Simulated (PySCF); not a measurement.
# C15H26S2Si: NMR shifts

What do calculations give for the NMR shifts of C15H26S2Si (`CCCCS[Si](C)(SCCCC)c1ccccc1`)?

Computed with PySCF 2.14.0 and routines of our own; the level stands in each step. Atoms count from 0.

**What was measured.**

U. Herzog, Habilitationsschrift, TU Bergakademie Freiberg, 2002/2003 reports, for a solution: ²⁹Si shift of Si5 against TMS 18.2 ppm.

How close the calculation comes is told below.

### 1 The system as given

44 atoms, charge 0, multiplicity 1; geometry from: GFN2-xTB.

### 2 NMR shifts: GIAO KT3/pcSseg-1

What the job is given:

```
{"job": {"kind": "nmr", "xc": "KT3", "basis": "pcSseg-1", "pop": false}, "charge": 0, "multiplicity": 1}
C     -4.884481    -1.110408    -0.323391
C     -5.101039     0.393796    -0.205190
C     -3.793657     1.171308    -0.047944
C     -3.109526     0.881955     1.276014
S     -1.716867     2.020630     1.599304
Si    -0.220360     1.249371     0.250231
C     -0.263099     2.092175    -1.461157
S      1.642825     1.711551     1.233366
C      2.806258     0.841973     0.114838
C      4.225644     1.043485     0.616933
C      5.255481     0.345504    -0.268425
C      6.672129     0.581664     0.241213
C     -0.412616    -0.630924     0.107692
C     -0.180268    -1.435811     1.221856
C     -0.328495    -2.808621     1.151091
C     -0.713923    -3.402090    -0.039429
C     -0.948386    -2.616871    -1.155569
C     -0.798914    -1.243940    -1.080500
H     -4.451998    -1.516917     0.586989
H     -4.211888    -1.334552    -1.148820
H     -5.832008    -1.613778    -0.501371
H     -5.746977     0.604422     0.649807
H     -5.613562     0.750682    -1.101316
H     -3.999745     2.242400    -0.103016
H     -3.117474     0.917829    -0.867568
H     -2.726386    -0.135607     1.319818
H     -3.797334     1.044112     2.105399
H     -0.083568     3.159257    -1.356790
H      0.508761     1.689339    -2.111626
H     -1.219599     1.969684    -1.960378
H      2.685656     1.253942    -0.886537
H      2.533777    -0.213735     0.105195
H      4.295980     0.661163     1.636876
H      4.436085     2.114234     0.652660
H      5.168658     0.720688    -1.291109
H      5.047948    -0.727026    -0.289497
H      6.779101     0.204843     1.255857
H      7.397473     0.076863    -0.392440
H      6.901505     1.644810     0.246654
H      0.120547    -0.973164     2.151568
H     -0.142791    -3.416409     2.024683
H     -0.828844    -4.474178    -0.098738
H     -1.247839    -3.076221    -2.086809
H     -0.982880    -0.641040    -1.957476
```

Method: GIAO KT3/pcSseg-1 NMR shielding, non-relativistic, gas phase.

Started as:

```
> OMP_NUM_THREADS=1 python large_run.py task.json out
```

One launch serves the whole session: the jobs run in the order shown.

The log of the run:

```text
start: PBE on a coarse grid of 35251 points
cycle   1  E = -1671.3725159268  dE =  1.562e+00  |g| = 9.905e-01  |ddm| = 6.286e+00
cycle   2  E = -1671.0296698341  dE =  3.428e-01  |g| = 1.509e+00  |ddm| = 2.491e+00
cycle   3  E = -1671.6368724067  dE = -6.072e-01  |g| = 1.821e-01  |ddm| = 1.685e+00
cycle   4  E = -1671.6457637856  dE = -8.891e-03  |g| = 7.057e-02  |ddm| = 4.124e-01
cycle   5  E = -1671.6469858041  dE = -1.222e-03  |g| = 2.100e-02  |ddm| = 1.035e-01
cycle   6  E = -1671.6470845710  dE = -9.877e-05  |g| = 8.355e-03  |ddm| = 2.609e-02
final grid: 306584 points
cycle   7  E = -1690.7267332546  dE = -5.428e-02  |g| = 2.177e-01  |ddm| = 8.832e-01
cycle   8  E = -1690.7263300919  dE =  4.032e-04  |g| = 1.407e-01  |ddm| = 3.138e-01
cycle   9  E = -1690.7282860868  dE = -1.956e-03  |g| = 7.153e-02  |ddm| = 2.669e-01
cycle  10  E = -1690.7298416160  dE = -1.556e-03  |g| = 1.378e-02  |ddm| = 1.059e-01
cycle  11  E = -1690.7298910173  dE = -4.940e-05  |g| = 4.028e-03  |ddm| = 2.102e-02
cycle  12  E = -1690.7298964117  dE = -5.394e-06  |g| = 1.313e-03  |ddm| = 7.082e-03
cycle  13  E = -1690.7298975556  dE = -1.144e-06  |g| = 3.671e-04  |ddm| = 1.791e-03
cycle  14  E = -1690.7298972363  dE =  3.193e-07  |g| = 1.385e-04  |ddm| = 4.696e-04
cycle  15  E = -1690.7298963285  dE =  9.078e-07  |g| = 7.191e-05  |ddm| = 2.097e-04
converged SCF energy = -1690.7298963285

GIAO shielding tensors (ppm)
atom      isotropic    diamagn.    paramagn.     s11        s22        s33       span
  0 C      169.219     247.385     -78.165    154.426    170.348    182.884     28.458
  1 C      155.422     247.716     -92.294    147.238    151.097    167.932     20.694
  2 C      142.168     250.495    -108.327    124.184    133.981    168.341     44.157
  3 C      149.706     258.130    -108.424    127.951    151.450    169.717     41.766
  4 S      595.788    1065.019    -469.231    507.469    558.377    721.520    214.051
  5 Si     335.559     887.823    -552.264    307.075    336.617    362.985     55.910
  6 C      179.165     258.611     -79.446    170.497    178.476    188.522     18.025
  7 S      601.607    1066.786    -465.178    503.423    539.154    762.245    258.823
  8 C      149.797     260.984    -111.187    127.913    152.794    168.684     40.771
  9 C      145.091     253.009    -107.918    121.416    140.757    173.100     51.684
 10 C      154.857     245.998     -91.141    142.079    152.914    169.578     27.498
 11 C      166.826     238.686     -71.860    154.918    159.272    186.290     31.371
 12 C       56.455     268.367    -211.912    -27.654     17.573    179.444    207.098
 13 C       55.449     255.534    -200.085    -50.327     40.219    176.456    226.783
 14 C       62.300     254.974    -192.674    -39.329     53.376    172.853    212.182
 15 C       60.870     254.908    -194.039    -38.753     47.696    173.666    212.420
 16 C       63.612     254.874    -191.262    -37.136     54.821    173.152    210.287
 17 C       55.765     256.554    -200.789    -54.245     49.981    171.559    225.804
 18 H       31.494      31.834      -0.341     27.740     32.153     34.588      6.848
 19 H       31.623      32.790      -1.167     26.892     31.600     36.377      9.485
 20 H       31.021      24.183       6.839     25.771     28.686     38.608     12.837
 21 H       30.719      27.040       3.679     26.095     29.309     36.752     10.657
 22 H       30.220      26.647       3.573     25.024     28.537     37.100     12.076
 23 H       29.985      32.293      -2.308     24.822     31.379     33.754      8.932
 24 H       30.581      37.256      -6.675     26.587     31.004     34.152      7.565
 25 H       29.557      38.328      -8.771     24.138     30.984     33.549      9.410
 26 H       29.844      34.406      -4.562     23.458     29.272     36.803     13.346
 27 H       31.036      32.897      -1.861     27.402     28.559     37.145      9.743
 28 H       30.825      37.210      -6.384     26.635     29.244     36.598      9.963
 29 H       30.999      35.374      -4.376     26.526     29.689     36.782     10.256
 30 H       29.491      39.928     -10.437     22.773     31.776     33.924     11.151
 31 H       29.699      41.623     -11.924     22.384     31.883     34.829     12.445
 32 H       30.276      36.278      -6.002     25.258     31.794     33.776      8.518
 33 H       30.240      34.917      -4.677     24.965     31.609     34.145      9.180
 34 H       30.540      31.852      -1.312     25.292     31.822     34.505      9.212
 35 H       30.595      33.451      -2.856     25.181     32.274     34.329      9.148
 36 H       30.844      24.823       6.022     26.594     29.517     36.422      9.828
 37 H       30.536      21.052       9.484     25.844     27.753     38.010     12.166
 38 H       30.825      23.398       7.427     26.611     29.245     36.619     10.008
 39 H       23.693      37.784     -14.091     19.582     21.761     29.736     10.154
 40 H       24.288      32.678      -8.390     20.979     24.682     27.202      6.223
 41 H       24.413      30.699      -6.285     21.322     25.615     26.304      4.982
 42 H       24.467      32.811      -8.344     21.463     24.643     27.295      5.832
 43 H       24.314      39.463     -15.149     21.130     21.995     29.817      8.688
```

Run time: 58 s. Hardware: 1 thread of Intel Xeon Platinum 8488C, shared host; peak memory 0.62 GiB.

The references, computed at this level on geometries of the same kind, shield at (ppm): ¹H TMS 31.76, ¹³C TMS 184.7, ²⁹Si TMS 361.6. Their shielding less the atom's gives the shift. The references are single molecules in the gas phase. Atoms listed in one row are averaged.

```tsv
atoms	environment	σ (ppm)	δ (ppm)	measured
C13, C17	aromatic CH	55.6	129.1	–
C12	substituted aromatic carbon	56.5	128.2	–
C15	aromatic CH	60.9	123.8	–
C14, C16	aromatic CH	63.0	121.7	–
C2, C9	sp3 CH2	143.6	41.1	–
C3, C8	sp3 CH2 bonded to S	149.8	34.9	–
C1, C10	sp3 CH2	155.1	29.5	–
C0, C11	methyl carbon	168.0	16.7	–
C6	methyl carbon bonded to Si	179.2	5.5	–
H39, H43	hydrogen on an aromatic CH	24.00	7.75	–
H40, H42	hydrogen on an aromatic CH	24.38	7.38	–
H41	hydrogen on an aromatic CH	24.41	7.34	–
H25, H30	hydrogen on an sp3 CH2 bonded to S	29.52	2.23	–
H26, H31	hydrogen on an sp3 CH2 bonded to S	29.77	1.98	–
H23, H32	hydrogen on an sp3 CH2	30.13	1.63	–
H22, H35	hydrogen on an sp3 CH2	30.41	1.35	–
H24, H33	hydrogen on an sp3 CH2	30.41	1.35	–
H21, H34	hydrogen on an sp3 CH2	30.63	1.13	–
H27, H28, H29	hydrogen on a methyl carbon bonded to Si	30.95	0.80	–
H18, H19, H20, H36, H37, H38	hydrogen on a methyl carbon	31.06	0.70	–
S4, S7	sulfur bonded to C, Si	599	–	–
Si5	silicon bonded to 2 C, 2 S	335.6	26.1	18.2
```

Measured data from: solution; U. Herzog, Habilitationsschrift, TU Bergakademie Freiberg, 2002/2003, against TMS.

Ring of atoms C12, C13, C14, C15, C16, C17: NICS(0) -7.6, NICS(1) -10.5, NICS(1)zz -28.3 ppm (means of both faces).

### 3 Summary of results

```
                                                              quantity                                                                 value
¹³C shifts against TMS (KT3/pcSseg-1, means over atoms taken as alike)           129.1, 128.2, 123.8, 121.7, 41.1, 34.9, 29.5, 16.7, 5.5 ppm
 ¹H shifts against TMS (KT3/pcSseg-1, means over atoms taken as alike)  7.75, 7.38, 7.34, 2.23, 1.98, 1.63, 1.35, 1.35, 1.13, 0.80, 0.70 ppm
                                ²⁹Si shifts against TMS (KT3/pcSseg-1)                                                              26.1 ppm
    shieldings of S (KT3/pcSseg-1, a mean where the table joins atoms)                                                          S4 598.7 ppm
                              measured, and computed on the same scale                                                  Si5 δ 18.2, 26.1 ppm
```

**Reading.** The one measured ²⁹Si shift is missed by +7.9 ppm (computed less measured, unscaled). Vibration, temperature and solvent are missing from the calculation, and it holds one conformer, so part of the miss against the measured shifts is not the functional's. NICS(1)zz of -28 ppm above the planar ring from C12 marks a diatropic (aromatic) ring current.
